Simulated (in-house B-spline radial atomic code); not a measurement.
# Pu⁷⁺: binding energies from hole states

How tightly is each shell of Pu⁷⁺ bound, and how much do the other electrons relax when one leaves?

The numbers are computed with in-house B-spline radial atomic code version 1 (Dirac-Hartree-Fock, average of configuration, Fermi nucleus, basis-set limit), except any that are marked as measured or tabulated.

### Step 1. What is computed

| Property | Result |
| --- | --- |
| element | plutonium (Z = 94) |
| charge | +7 |
| electrons | 87 |
| configuration | [Xe] 4f14 5d10 5f3 6s2 6p4 |
| Hamiltonian | Dirac-Coulomb |
| nucleus | Fermi, rms radius 5.895 fm |

The outer shells:

[Xe] 4f14 5d10 5f3 6s2 6p4
```
[Xe] core
4f [↑↓][↑↓][↑↓][↑↓][↑↓][↑↓][↑↓]
5d [↑↓][↑↓][↑↓][↑↓][↑↓]
5f [↑ ][↑ ][↑ ][  ][  ][  ][  ]
6s [↑↓]
6p [↑↓][↑ ][↑ ]
```

The boxes draw the filling by Hund's rule, which heavy ions in jj coupling don't follow; these runs average over all states of the configuration.

Settings, as recorded:

```ini
Z = 94
electrons = 87.0
configuration = [Xe] 4f14 5d10 5f3 6s2 6p4
hamiltonian = dirac
method = hf
spin_polarised = False
nucleus = fermi
rms_radius = 5.8948
mass_number = 244
atomic_mass = 244.064204401
speed_of_light = 137.035999084
```

This reference run was done before. Its total energy is -29645.181459 hartree, and its levels are (the highest eight at most):

```tsv
orbital	occupation	energy (eV)	<r> (bohr)
5p3/2	4	-328.96	0.7409
5d3/2	4	-219.92	0.8180
5d5/2	6	-209.93	0.8440
6s1/2	2	-142.47	1.347
6p1/2	1.33333	-118.78	1.449
6p3/2	2.66667	-104.75	1.604
5f5/2	1.28571	-97.536	1.113
5f7/2	1.71429	-96.303	1.130
```

### Step 2. The 5s hole

Settings, as recorded:

```ini
Z = 94
electrons = 86.0
configuration = 1s2 2s2 2p6 3s2 3p6 3d10 4s2 4p6 4d10 4f14 5s1 5p6 5d10 5f3 6s2 6p4
hamiltonian = dirac
method = hf
spin_polarised = False
nucleus = fermi
rms_radius = 5.8948
mass_number = 244
atomic_mass = 244.064204401
speed_of_light = 137.035999084
```

### Step 3. The 5p1/2 hole

In configurations, a minus sign after the shell means j = l − 1/2 and a plus sign j = l + 1/2; the count of electrons follows.

Settings, as recorded:

```ini
Z = 94
electrons = 86.0
configuration = 1s2 2s2 2p6 3s2 3p6 3d10 4s2 4p6 4d10 4f14 5s2 5p-1 5p+4 5d10 5f3 6s2 6p4
hamiltonian = dirac
method = hf
spin_polarised = False
nucleus = fermi
rms_radius = 5.8948
mass_number = 244
atomic_mass = 244.064204401
speed_of_light = 137.035999084
```

### Step 4. The 5p3/2 hole

Settings, as recorded:

```ini
Z = 94
electrons = 86.0
configuration = 1s2 2s2 2p6 3s2 3p6 3d10 4s2 4p6 4d10 4f14 5s2 5p-2 5p+3 5d10 5f3 6s2 6p4
hamiltonian = dirac
method = hf
spin_polarised = False
nucleus = fermi
rms_radius = 5.8948
mass_number = 244
atomic_mass = 244.064204401
speed_of_light = 137.035999084
```

### Step 5. The 5d3/2 hole

Settings, as recorded:

```ini
Z = 94
electrons = 86.0
configuration = 1s2 2s2 2p6 3s2 3p6 3d10 4s2 4p6 4d10 4f14 5s2 5p6 5d-3 5d+6 5f3 6s2 6p4
hamiltonian = dirac
method = hf
spin_polarised = False
nucleus = fermi
rms_radius = 5.8948
mass_number = 244
atomic_mass = 244.064204401
speed_of_light = 137.035999084
```

### Step 6. The 5d5/2 hole

Settings, as recorded:

```ini
Z = 94
electrons = 86.0
configuration = 1s2 2s2 2p6 3s2 3p6 3d10 4s2 4p6 4d10 4f14 5s2 5p6 5d-4 5d+5 5f3 6s2 6p4
hamiltonian = dirac
method = hf
spin_polarised = False
nucleus = fermi
rms_radius = 5.8948
mass_number = 244
atomic_mass = 244.064204401
speed_of_light = 137.035999084
```

### Step 7. The 5f hole

Settings, as recorded:

```ini
Z = 94
electrons = 86.0
configuration = 1s2 2s2 2p6 3s2 3p6 3d10 4s2 4p6 4d10 4f14 5s2 5p6 5d10 5f2 6s2 6p4
hamiltonian = dirac
method = hf
spin_polarised = False
nucleus = fermi
rms_radius = 5.8948
mass_number = 244
atomic_mass = 244.064204401
speed_of_light = 137.035999084
```

### Step 8. The 6s hole

Settings, as recorded:

```ini
Z = 94
electrons = 86.0
configuration = 1s2 2s2 2p6 3s2 3p6 3d10 4s2 4p6 4d10 4f14 5s2 5p6 5d10 5f3 6s1 6p4
hamiltonian = dirac
method = hf
spin_polarised = False
nucleus = fermi
rms_radius = 5.8948
mass_number = 244
atomic_mass = 244.064204401
speed_of_light = 137.035999084
```

### Step 9. The 6p hole

Settings, as recorded:

```ini
Z = 94
electrons = 86.0
configuration = 1s2 2s2 2p6 3s2 3p6 3d10 4s2 4p6 4d10 4f14 5s2 5p6 5d10 5f3 6s2 6p3
hamiltonian = dirac
method = hf
spin_polarised = False
nucleus = fermi
rms_radius = 5.8948
mass_number = 244
atomic_mass = 244.064204401
speed_of_light = 137.035999084
```

Before running: What does each hole state cost in eV, and how does that compare with the orbital energies or single holes?

**Answer**, as computed:

| hole | ΔSCF (eV) | with Breit, QED, recoil (eV) | −ε of the parent (eV) | −ε less ΔSCF (eV) |
| --- | --- | --- | --- | --- |
| 5s | 460.81 | 459.44 | 465.45 | 4.64 |
| 5p1/2 | 389.36 | 388.20 | 393.75 | 4.39 |
| 5p3/2 | 325.27 | 324.82 | 328.96 | 3.69 |
| 5d3/2 | 216.83 | 216.71 | 219.92 | 3.09 |
| 5d5/2 | 207.06 | 207.06 | 209.93 | 2.88 |
| 5f | 95.348 | 95.501 | - | - |
| 6s | 141.76 | 141.44 | 142.47 | 0.71 |
| 6p | 108.94 | 108.80 | - | - |

Every ΔSCF value lies below −ε, since the other electrons relax into the hole: by 4.6 eV for 5s and 0.71 eV for 6s. Two partly filled shells share a symmetry and can mix in the average, which may lower the energy, in these hole states: 5p1/2; 5p3/2. A dash stands where an open shell is averaged over j, so that no single parent level belongs to the hole. Values are for the free ion, measured from the vacuum level.

Cost: 9 timed runs behind this took 1.6 to 3.8 s of wall time each (median 3.2 s), on one thread (processor not recorded).
